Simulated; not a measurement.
# TiRh3: energies, forces and stress near the listed structure

Computed with an electronic-structure code (DFT PBEsol, scalar-relativistic, plane waves, PAW, unless a step's input says otherwise).

## 1. Starting point

The structure is cubic, space group Pm-3m (No. 221). The conventional cell has a = 3.822 Å, b = 3.822 Å, c = 3.822 Å, α = 90.00°, β = 90.00°, γ = 90.00°. Around Ti (site symmetry m-3m) lie 12 Rh at 2.70 Å. Around Rh (site symmetry 4/mmm) lie 4 Ti at 2.70 Å and 8 Rh at 2.70 Å.

As a file:

```
Ti Rh
1.0
     3.82200    0.00000    0.00000
     0.00000    3.82200    0.00000
     0.00000    0.00000    3.82200
Ti Rh
1 3
Direct
  0.00000 0.00000 0.00000
  0.00000 0.50000 0.50000
  0.50000 0.00000 0.50000
  0.50000 0.50000 0.00000
```

The structure comes from the Crystallography Open Database.

## 2. A random distortion

The change: strain xx, yy, zz, yz, xz, xy = +0.7, +1.4, +0.5, +0.0, +0.2, -0.3 %; atoms moved by 0.06 Å root mean square, at most 0.07 Å.

Input file input.yaml:

```yaml
crystal:
  lattice:
    - [3.84909798, -0.00970788, 0.00844662]
    - [-0.00970788, 3.87374988, -0.00064974]
    - [0.00844662, -0.00064974, 3.84111]
  atoms:
    - { symbol: Ti, position: [-0.005133438, -0.015151753, 0.0092726321] }
    - { symbol: Rh, position: [-0.0036446886, 0.5117634746, 0.4894557823] }
    - { symbol: Rh, position: [0.5035792779, -0.0100758765, 0.495266876] }
    - { symbol: Rh, position: [0.5051988488, 0.5134615385, 0.0060047096] }
basis:
  ecutwfc: 420
kpoints:
  mp_grid: { grid: [10, 10, 10] }
hamiltonian:
  xc: pbesol
scf:
  occupations: { method: gaussian, width: 0.1 }
output:
  forces: true
  stress: true
  eigenvalues: true
  populations: true
```

Command:

```console
$ dft run input.yaml --threads 1 --pin off --max-ram 1331MiB --backend cpu --events-out ev --progress --plain --runs-dir out
```

Q: Estimate wall time and peak memory on 1 thread of an x86-64 CPU, shared host.

About 2.9 min, with a peak of 0.96 GiB.
